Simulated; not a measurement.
# Si2Ni: an energy map of one atom

This session takes Si2Ni and sets out to map the energy of atom 1 (Si) over a plane.

The COD entry's cell or inner coordinates are ideal or old and differ from later refinements, so a difference from it is no clean test against experiment.

Computed with an electronic-structure code (DFT PBE, scalar-relativistic, plane waves, PAW, unless a step's input says otherwise).

7 further runs of the same task are left out: 2 that didn't finish, 5 set aside as unsound or not needed. Runs told in other sessions of the task aren't counted.

### Step 1. The system as given

The structure is cubic, space group Fm-3m (No. 225). Conventional cell: a = 5.447 Å, b = 5.447 Å, c = 5.447 Å, α = 90.00°, β = 90.00°, γ = 90.00°. Si (site symmetry -43m) is surrounded by 4 Ni at 2.36 Å. Ni (site symmetry m-3m) has 8 Si at 2.36 Å in its first shell of neighbours.

Coordinates:

```xyz
3
Lattice="0.0000 2.7234 2.7234 2.7234 0.0000 2.7234 2.7234 2.7234 0.0000" Properties=species:S:1:pos:R:3 pbc="T T T"
Si    1.3617    1.3617    1.3617
Si    4.0851    4.0851    4.0851
Ni    0.0000    0.0000    0.0000
```

This cell was relaxed beforehand with the same method: volume 13.47 Å³/atom, gap on the mesh none (metal).

### Step 2. Zero of energy

Reference values: F = -7112.4082 eV; pressure -0.10 GPa; largest force 0.000 eV/Å; gap on the mesh none (metal). It was computed beforehand with the settings of the runs below.

### Step 3. The scan: an energy map of one atom

Atom 1 (Si) is moved by p along (0.707, 0.707, 0.000) and q along (0.000, 0.000, 1.000) (Å), all else fixed; its images in the other cells move with it. Points alike by symmetry are run once.

### Step 4. Point p = -0.450, q = -0.450

File input.yaml:

```yaml
crystal:
  lattice:
    - [0.0, 2.7234129054, 2.7234129054]
    - [2.7234129054, 0.0, 2.7234129054]
    - [2.7234129054, 2.7234129054, 0.0]
  atoms:
    - { symbol: Si, position: [0.1673830749, 0.1673830749, 0.2157789491] }
    - { symbol: Si, position: [0.75, 0.75, 0.75] }
    - { symbol: Ni, position: [0.0, 0.0, 0.0] }
basis:
  ecutwfc: 420
kpoints:
  mp_grid: { grid: [16, 16, 16] }
hamiltonian:
  xc: pbe
scf:
  occupations: { method: gaussian, width: 0.15 }
output:
  forces: true
  stress: true
  eigenvalues: true
  write_density: true
  write_potential: true
  elf: true
  volumetric_format: npy
```

Launch:

```sh
$ dft run input.yaml --threads 2 --pin off --max-ram 5120MiB --backend cpu --events-out ev --progress --plain --runs-dir out
```

Standard output:

```text
Warning: RAYON_NUM_THREADS=2 ignored (pool sized by the plan → 2); use --threads N
Engine: dft, x86_64-unknown-linux-gnu
Pseudopotentials: kind: paw
Pseudopotential: Si, paw, valence charge 4, recommended cutoff 420 eV (normal), Si.paw
Pseudopotential: Ni, paw, valence charge 18, recommended cutoff 420 eV (normal), Ni.paw
Functional definition: PBE
  parameter kappa = 0.804
  parameter beta = 0.06672455060314922
  exchange = pbe_x(kappa = kappa, mu = beta*pi^2/3)
  correlation = pbe_c(beta = beta)
Crystal: 3 atoms, lattice volume = 40.399 Å³
Basis set: ecut = 420 eV, 749 PW (Γ), exchange–correlation on 54×54×54 points (8 copies of the dense FFT grid, shifted against one another)
Bands: 17, of which v1, the nominal top of the filled ones, is band 13 counted from 1 (12 counted from 0)
Symmetry: 2 space group operations
Space group: Cm (ITA 8), of the structure as read, at distance tolerance 3.4e-5 Å
k-points: 1098 of 4096 (time reversal used)
Non-local potential: Si, projectors of the file, l = 0: 2, l = 1: 2, l = 2: 2
Non-local potential: Ni, projectors of the file, l = 0: 3, l = 1: 2, l = 2: 3, l = 3: 1
PAW form: soft (Blöchl's): semilocal exchange-correlation on the pseudo side does not see the compensation charge
PAW one-centre angular grid: Si, 110 points (default); XC on 64 Gauss nodes
PAW one-centre angular grid: Ni, 590 points (default); XC on 64 Gauss nodes
Initial density: superposition of atomic densities (neutral atoms: chi_scale 0, normalization atom), corrected by the library's trained network
Initial wavefunctions: pseudopotential atomic-orbital guess
Functional: x = pbe(κ = 0.804, μ = 0.2195149727645171), c = pbe(β = 0.06672455060314922)
SCF iter   1: F=—  HF=-7109.486312 eV  |F-HF|=—  |Δ(HF+E_count)|=         —  Δρ=6.15e-3  dr2=7.28e-3  ethr=1.77e-3  ⟨swp⟩=5.1  Hψ=97810  notcnv=0
preconditioner: auto → Kerker (q_TF=auto, 2.535 Å⁻¹)  [metal: Δε(μ)=0.005 eV  Ē_g=8.324 eV  σ=0.150 eV  W_gap=0.02  n_scr=14 (ndim 8)  ℏωp=24.8 eV  f_vac=0.000  D(μ)=1.11/eV (n_scr^D=8)]
SCF iter   2: F=—  HF=-7109.486257 eV  |F-HF|=—  |Δ(HF+E_count)|=   5.48e-5  Δρ=3.10e-3  dr2=2.28e-3  ethr=2.80e-5  ⟨swp⟩=1.4  Hψ=28122  notcnv=0
SCF iter   3: F=—  HF=-7109.486216 eV  |F-HF|=—  |Δ(HF+E_count)|=   4.10e-5  Δρ=6.45e-4  dr2=1.75e-4  ethr=8.79e-6  ⟨swp⟩=2.0  Hψ=29725  notcnv=0
SCF iter   4: F=—  HF=-7109.486236 eV  |F-HF|=—  |Δ(HF+E_count)|=   1.99e-5  Δρ=2.44e-4  dr2=3.14e-5  ethr=6.73e-7  ⟨swp⟩=2.2  Hψ=30118  notcnv=0
SCF iter   5: F=—  HF=-7109.486256 eV  |F-HF|=—  |Δ(HF+E_count)|=   2.01e-5  Δρ=1.24e-4  dr2=6.88e-6  ethr=1.21e-7  ⟨swp⟩=2.0  Hψ=28458  notcnv=0
SCF iter   6: F=—  HF=-7109.486258 eV  |F-HF|=—  |Δ(HF+E_count)|=   1.37e-6  Δρ=1.09e-4  dr2=2.96e-6  ethr=2.65e-8  ⟨swp⟩=2.1  Hψ=27280  notcnv=0
SCF iter   7: F=—  HF=-7109.486258 eV  |F-HF|=—  |Δ(HF+E_count)|=   7.64e-8  Δρ=2.37e-5  dr2=1.41e-7  ethr=1.14e-8  ⟨swp⟩=1.5  Hψ=22416  notcnv=0
SCF iter   8: F=-7109.486258 eV  HF=-7109.486258 eV  |F-HF|=1.50e-9  |Δ(HF+E_count)|=   1.25e-8  Δρ=5.24e-6  dr2=1.52e-8  ethr=3.85e-10  ⟨swp⟩=9.6  Hψ=140057  notcnv=0
SCF 1 converged in 8 iterations: F = -7109.486258 eV  dr2 = 1.52e-8
SCF converged after 8 iterations
Free energy (F): -7109.486258 eV
Harris-Foulkes:  -7109.486258 eV  (|F-HF|=1.50e-9)
Internal energy: -7109.473852 eV  (E = F + TS)
E sigma→0 (E₀):  -7109.480055 eV
Entropy (-TS):   -0.012406 eV (-4.135 meV/atom)
Fermi energy:    12.632080 eV
--- Per-component energies (eV) ---
  E_band       = -359.826267
  E_kinetic    = 376.948560
  E_local      = -5024.983549  (includes V_loc(G=0)·N_el)
  E_nonlocal   = 688.606666
  E_hartree    = 2170.776170
  E_xc         = -200.466077
  E_vxc        = -209.877762  (∫ρ·V_xc dr)
  E_paw        = -2656.319452  (= ΣΔE_a)
  E_vpaw       = -532.065115  (= ΣTr[D̂ρ^β])
  E_aug_tail   = 0.000553  (compensation charges beyond the density's cutoff)
  E_ewald      = -2464.036722
  E_smearing   = -0.012406  (= −TS)
  E_closure    = 0.000000  (closes the sum)
  Σ components = -7109.486258   (vs F -7109.486258, Δ=0.00e0)
--- Forces (eV/Å), atoms counted from 1 ---
  atom   1  Si     7.74485220     7.74485220     7.95867474
  atom   2  Si    -0.47337011    -0.47337011    -1.49036628
  atom   3  Ni    -7.27155011    -7.27155011    -6.46838664
  max |Σ_I F_I| component: 7.82e-5 eV/Å
--- Stress (GPa, compression-positive) ---
       31.029740      31.650866      27.487084
       31.650866      31.029740      27.487084
       27.487084      27.487084      31.028164
  P = ⅓ Tr σ = 31.0292 GPa (310.292 kbar)
--- Band table (eV; the first three rows and the last of 1098) ---
  k-point 0: bands = ["-91.9087", "-52.7395", "-52.1431", "-52.1321", "-1.0412", "7.0550", "7.2417", "7.3949", "9.1463", "9.2987", "12.3525", "13.4900", "13.9509", "14.0136", "14.7762", "15.0702", "15.3348"]
  k-point 1: bands = ["-91.9087", "-52.7395", "-52.1432", "-52.1321", "-0.9857", "6.9584", "7.2617", "7.3847", "9.1534", "9.2779", "12.3707", "12.7735", "13.8757", "14.1139", "14.8667", "15.3161", "15.8069"]
  k-point 2: bands = ["-91.9087", "-52.7396", "-52.1432", "-52.1321", "-0.8197", "6.6714", "7.3224", "7.3545", "9.1780", "9.2214", "11.8164", "12.3838", "13.6361", "13.8236", "15.4146", "15.8692", "16.4678"]
  k-point 1097: bands = ["-91.9087", "-52.7407", "-52.1431", "-52.1322", "1.4882", "4.0040", "7.4445", "8.2816", "8.4694", "8.5942", "8.7882", "10.5282", "11.1204", "14.8460", "15.2138", "15.3228", "15.7425"]
```

Wall time 45 s (2 threads of Intel Xeon at 2.70GHz, shared host); peak memory 1 GiB.

The maps below are laid out on this run's own conventional cell (a, b, c = 6.671, 3.851, 3.851 Å).

Density in a lattice plane of the grid's cell (edges 6.67 and 3.85 Å, at 0.000 of the third edge), which holds Si and Ni.

Ten even steps from '0' (0.03 e/Å³) to '9' (60.69 e/Å³):
```
410000000000000000000014
000000000000000000000001
000000000000000000000000
000000000000000000000000
000000000000000000000000
000000000000000000000000
000000000000000000000000
000000000000000000000000
000000000000000000000000
010000000000000000000000
441000000000000000000001
951000000000000000000015
```
Columns run along the first of these edges and rows up along the second, over one cell in 24 and 12 even steps from the bottom left corner. Atoms in the plane (fractional): Si at (0.17, 0.78), Si at (0.75, 0.25), Ni at (0.00, 0.00).

ELF in the same plane.

Ten even steps from '0' (0.02) to '9' (0.81):
```
644642257643445456532246
345334377532222334322333
464353576311111122222222
873346763100000112344446
986788631000000124678899
999986420000000247899999
887653211000001467656899
543222321000014664333797
222222442111146744624874
343324654322367633347732
664347755443467533577324
963476446654566546773236
```
Columns run along the first of these edges and rows up along the second, over one cell in 24 and 12 even steps from the bottom left corner. Atoms in the plane (fractional): Si at (0.17, 0.78), Si at (0.75, 0.25), Ni at (0.00, 0.00).

Both are smooth fields of the valence electrons: close to the nuclei they are not physical.

Maxima of ELF outside the ion cores: 0.81 on the Si–Si line, 0.9 Å from Si; 0.80 on the Si–Ni line, 0.9 Å from Si.

### Step 5. At p = -0.450, q = 0.000

input.yaml: that of step 4 with these lines changed.

```diff
@@ -6,3 +6,3 @@
   atoms:
-    - { symbol: Si, position: [0.1673830749, 0.1673830749, 0.2157789491] }
+    - { symbol: Si, position: [0.25, 0.25, 0.1331620241] }
     - { symbol: Si, position: [0.75, 0.75, 0.75] }
@@ -21,5 +21 @@
   eigenvalues: true
-  write_density: true
-  write_potential: true
-  elf: true
-  volumetric_format: npy
```

Launch:

```sh
$ dft run input.yaml --threads 2 --pin off --max-ram 5120MiB --backend cpu --events-out ev --progress --plain --runs-dir out
```

Standard output, cut to the lines that bear on the results:

```text
Warning: RAYON_NUM_THREADS=2 ignored (pool sized by the plan → 2); use --threads N
[...]
[... 4 set-up lines as earlier in the session ...]
[...]
Crystal: 3 atoms, lattice volume = 40.399 Å³
Basis set: ecut = 420 eV, 749 PW (Γ), exchange–correlation on 54×54×54 points (8 copies of the dense FFT grid, shifted against one another)
Bands: 17, of which v1, the nominal top of the filled ones, is band 13 counted from 1 (12 counted from 0)
[... 2 set-up lines as earlier in the session ...]
k-points: 1098 of 4096 (time reversal used)
[...]
SCF iter   1: F=—  HF=-7111.579888 eV  |F-HF|=—  |Δ(HF+E_count)|=         —  Δρ=7.06e-3  dr2=1.37e-2  ethr=1.77e-3  ⟨swp⟩=5.0  Hψ=97238  notcnv=0
[...]
SCF iter   7: F=-7111.578868 eV  HF=-7111.578868 eV  |F-HF|=1.64e-8  |Δ(HF+E_count)|=   3.47e-7  Δρ=1.38e-5  dr2=7.13e-8  ethr=3.85e-10  ⟨swp⟩=6.0  Hψ=94038  notcnv=0
[...]
SCF converged after 7 iterations
Free energy (F): -7111.578868 eV
[...]
E sigma→0 (E₀):  -7111.572797 eV
Entropy (-TS):   -0.012144 eV (-4.048 meV/atom)
Fermi energy:    12.792651 eV
[...]
--- Forces (eV/Å), atoms counted from 1 ---
  atom   1  Si     2.83909726     2.83909726     1.82442017
  atom   2  Si    -0.97934470    -0.97934470     0.15200345
  atom   3  Ni    -1.85982096    -1.85982096    -1.97643982
[...]
--- Stress (GPa, compression-positive) ---
       10.569068       7.083063      10.685978
        7.083063      10.569068      10.685978
       10.685977      10.685977       9.444741
  P = ⅓ Tr σ = 10.1943 GPa (101.943 kbar)
--- Band table (eV; the first three rows and the last of 1098) ---
  k-point 0: bands = ["-91.7031", "-52.2969", "-52.0706", "-51.9584", "-0.9424", "7.4068", "7.5220", "8.0508", "9.3399", "9.5333", "12.3603", "13.7130", "14.0769", "14.2300", "14.7142", "15.1159", "15.3977"]
[...]
```

Run time: 34 s. Hardware: 2 threads of Intel Xeon at 2.70GHz, shared host; peak memory 1 GiB.

### Step 6. Point p = -0.450, q = 0.450

input.yaml: that of step 5 with these lines changed.

```diff
@@ -6,3 +6,3 @@
   atoms:
-    - { symbol: Si, position: [0.25, 0.25, 0.1331620241] }
+    - { symbol: Si, position: [0.3326169251, 0.3326169251, 0.050545099] }
     - { symbol: Si, position: [0.75, 0.75, 0.75] }
```

Launch:

```sh
$ dft run input.yaml --threads 2 --pin off --max-ram 5120MiB --backend cpu --events-out ev --progress --plain --runs-dir out
```

Standard output, cut to the lines that bear on the results:

```text
[...]
SCF converged after 7 iterations
Free energy (F): -7111.430924 eV
[...]
E sigma→0 (E₀):  -7111.422925 eV
Entropy (-TS):   -0.015998 eV (-5.333 meV/atom)
Fermi energy:    12.827179 eV
[...]
--- Forces (eV/Å), atoms counted from 1 ---
  atom   1  Si     0.61376490     0.61376490    -2.42651289
  atom   2  Si    -0.74600409    -0.74600409     1.64134492
  atom   3  Ni     0.13220572     0.13220572     0.78522038
[...]
--- Stress (GPa, compression-positive) ---
       10.640809      -6.773168       1.791798
       -6.773168      10.640809       1.791798
        1.791794       1.791794      14.168373
  P = ⅓ Tr σ = 11.8167 GPa (118.167 kbar)
--- Band table (eV; the first three rows and the last of 1098) ---
  k-point 0: bands = ["-91.6625", "-52.2248", "-52.1312", "-51.8490", "-1.0755", "7.2655", "7.4449", "8.3391", "9.3845", "9.5312", "12.3865", "13.5541", "13.7776", "13.9965", "14.3058", "14.4314", "15.3387"]
[...]
```

It took 35 s on 2 threads of Intel Xeon at 2.70GHz, shared host; peak memory 1 GiB.

### Step 7. Changing settings: hubbard.sites [{species: Ni, l: d, u_eff: 5.0}], hubbard.double_counting fll, lower_state_search off

input.yaml: that of step 6 with these lines changed.

```diff
@@ -15,7 +15,9 @@
   xc: pbe
+  hubbard: { sites: [{ species: Ni, l: d, u_eff: 5.0 }], double_counting: fll }
 scf:
   occupations: { method: gaussian, width: 0.15 }
+  lower_state_search: "off"
 output:
   forces: true
+  eigenvalues: true
   stress: true
-  eigenvalues: true
```

Launch:

```sh
$ dft run input.yaml --threads 2 --pin off --max-ram 5120MiB --backend cpu --events-out ev --progress --plain --runs-dir out
```

Standard output, cut to the lines that bear on the results:

```text
Warning: RAYON_NUM_THREADS=2 ignored (pool sized by the plan → 2); use --threads N
Si: projections on atomic orbitals take those of the free atom [Ne] 3s2 3p2, of charge +0.00 (hamiltonian.pseudopotentials.projection_atoms); the dataset's partial waves leave at most 6.1e-8 of an orbital's norm unspanned inside its sphere
Ni: projections on atomic orbitals take those of the free atom [Ne] 3s2 3p6 3d8 4s2, of charge +0.00 (hamiltonian.pseudopotentials.projection_atoms); the dataset's partial waves leave at most 1.6e-6 of an orbital's norm unspanned inside its sphere
[...]
[... 4 set-up lines as earlier in the session ...]
[...]
Crystal: 3 atoms, lattice volume = 40.399 Å³
[...]
SCF iter  10: F=-7109.117255 eV  HF=-7109.117255 eV  |F-HF|=1.21e-8  |Δ(HF+E_count)|=   6.21e-8  Δρ=7.71e-6  dr2=1.87e-8  ethr=3.85e-10  ⟨swp⟩=5.5  Hψ=93412  notcnv=0
[...]
SCF converged after 10 iterations
Free energy (F): -7109.117255 eV
[...]
E sigma→0 (E₀):  -7109.109694 eV
Entropy (-TS):   -0.015123 eV (-5.041 meV/atom)
Fermi energy:    12.638366 eV
[...]
--- Forces (eV/Å), atoms counted from 1 ---
  atom   1  Si     0.56455225     0.56455225    -2.30846044
  atom   2  Si    -0.70162743    -0.70162743     1.59094871
  atom   3  Ni     0.13704012     0.13704012     0.71753423
[...]
--- Stress (GPa, compression-positive) ---
       10.178235      -6.390040       1.579434
       -6.390040      10.178235       1.579434
        1.579435       1.579435      14.168087
  P = ⅓ Tr σ = 11.5082 GPa (115.082 kbar)
--- Band table (eV; the first three rows and the last of 1098) ---
  k-point 0: bands = ["-90.3169", "-50.9261", "-50.8280", "-50.5450", "-1.1063", "6.6893", "6.8367", "7.6029", "8.2787", "8.3990", "12.2742", "13.5187", "13.5754", "13.8988", "14.2280", "14.5101", "15.2365"]
[...]
Occupation matrices written to <dir>
```

It took 54 s on 2 threads of Intel Xeon at 2.70GHz, shared host; peak memory 1.3 GiB.

```
    run     ending                                                     energy change  pressure (GPa)  gap (eV)  force (eV/Å)  cycles  time
 step 6  converged                                                                 0            11.8      0.00          2.58       7  35 s
variant  converged  +771.2 meV/atom (Hubbard term changed: no physical gain or loss)            11.5      0.00          2.44      10  54 s
```

Changing the Hubbard U, double counting of the Hubbard term and search for lower states moves the energy by +771.2 meV/atom, and the pressure goes from 11.8 to 11.5 GPa and the largest force goes from 2.58 to 2.44 eV/Å. The U term adds an energy of its own, so the shift says nothing about which run is better. Cost: 10 SCF cycles against 7, 54 s against 35 s.

### Step 8. Point p = 0.000, q = -0.450

input.yaml: that of step 6 with these lines changed.

```diff
@@ -6,3 +6,3 @@
   atoms:
-    - { symbol: Si, position: [0.3326169251, 0.3326169251, 0.050545099] }
+    - { symbol: Si, position: [0.1673830749, 0.1673830749, 0.3326169251] }
     - { symbol: Si, position: [0.75, 0.75, 0.75] }
```

Launch:

```sh
$ dft run input.yaml --threads 2 --pin off --max-ram 5120MiB --backend cpu --events-out ev --progress --plain --runs-dir out
```

Standard output, cut to the lines that bear on the results:

```text
Warning: RAYON_NUM_THREADS=2 ignored (pool sized by the plan → 2); use --threads N
[...]
[... 4 set-up lines as earlier in the session ...]
[...]
Crystal: 3 atoms, lattice volume = 40.399 Å³
Basis set: ecut = 420 eV, 749 PW (Γ), exchange–correlation on 54×54×54 points (8 copies of the dense FFT grid, shifted against one another)
Bands: 17, of which v1, the nominal top of the filled ones, is band 13 counted from 1 (12 counted from 0)
Symmetry: 4 space group operations
Space group: Imm2 (ITA 44), of the structure as read, at distance tolerance 3.4e-5 Å
k-points: 621 of 4096 (time reversal used)
[...]
SCF iter   1: F=—  HF=-7111.597854 eV  |F-HF|=—  |Δ(HF+E_count)|=         —  Δρ=8.10e-3  dr2=1.72e-2  ethr=1.77e-3  ⟨swp⟩=5.0  Hψ=54713  notcnv=0
[...]
SCF iter   7: F=-7111.596542 eV  HF=-7111.596542 eV  |F-HF|=9.12e-9  |Δ(HF+E_count)|=   3.30e-7  Δρ=1.11e-5  dr2=5.00e-8  ethr=3.85e-10  ⟨swp⟩=6.1  Hψ=53054  notcnv=0
[...]
SCF converged after 7 iterations
Free energy (F): -7111.596542 eV
[...]
E sigma→0 (E₀):  -7111.590470 eV
Entropy (-TS):   -0.012143 eV (-4.048 meV/atom)
Fermi energy:    12.772067 eV
[...]
--- Forces (eV/Å), atoms counted from 1 ---
  atom   1  Si    -0.00000000    -0.00000000     3.90033838
  atom   2  Si     0.00000000     0.00000000    -2.20728040
  atom   3  Ni     0.00000000    -0.00000000    -1.69313662
[...]
--- Stress (GPa, compression-positive) ---
        7.224993      12.463456       0.000000
       12.463456       7.224993       0.000000
       -0.000000       0.000000      16.708617
  P = ⅓ Tr σ = 10.3862 GPa (103.862 kbar)
--- Band table (eV; the first three rows and the last of 621) ---
  k-point 0: bands = ["-91.7054", "-52.2995", "-52.0362", "-51.9934", "-0.9631", "7.3408", "7.6352", "8.1280", "9.2870", "9.5671", "12.2467", "13.3537", "14.0490", "14.1217", "14.8739", "15.2357", "15.5623"]
[...]
```

It took 17 s on 2 threads of Intel Xeon at 2.70GHz, shared host; peak memory 0.73 GiB.

### Step 9. At p = -0.450, q = -0.225

input.yaml: that of step 8 with these lines changed.

```diff
@@ -6,3 +6,3 @@
   atoms:
-    - { symbol: Si, position: [0.1673830749, 0.1673830749, 0.3326169251] }
+    - { symbol: Si, position: [0.2086915375, 0.2086915375, 0.1744704866] }
     - { symbol: Si, position: [0.75, 0.75, 0.75] }
```

Launch:

```sh
$ dft run input.yaml --threads 2 --pin off --max-ram 5120MiB --backend cpu --events-out ev --progress --plain --runs-dir out
```

Standard output, cut to the lines that bear on the results:

```text
[...]
SCF converged after 7 iterations
Free energy (F): -7110.876797 eV
[...]
E sigma→0 (E₀):  -7110.870903 eV
Entropy (-TS):   -0.011789 eV (-3.930 meV/atom)
Fermi energy:    12.716935 eV
[...]
--- Forces (eV/Å), atoms counted from 1 ---
  atom   1  Si     4.76452730     4.76452730     4.52742651
  atom   2  Si    -0.80760902    -0.80760902    -0.33483439
  atom   3  Ni    -3.95700217    -3.95700217    -4.19265824
[...]
--- Stress (GPa, compression-positive) ---
       17.651714      17.302033      18.958731
       17.302033      17.651714      18.958731
       18.958730      18.958730      17.494860
  P = ⅓ Tr σ = 17.5994 GPa (175.994 kbar)
--- Band table (eV; the first three rows and the last of 1098) ---
  k-point 0: bands = ["-91.7859", "-52.4763", "-52.0732", "-52.0526", "-0.9630", "7.3955", "7.4079", "7.6346", "9.3135", "9.4029", "12.3730", "13.6842", "14.0782", "14.1694", "14.7989", "15.3118", "15.3725"]
[...]
```

Run time: 32 s. Hardware: 2 threads of Intel Xeon at 2.70GHz, shared host; peak memory 1 GiB.

(Continued in part 2 of 2.)
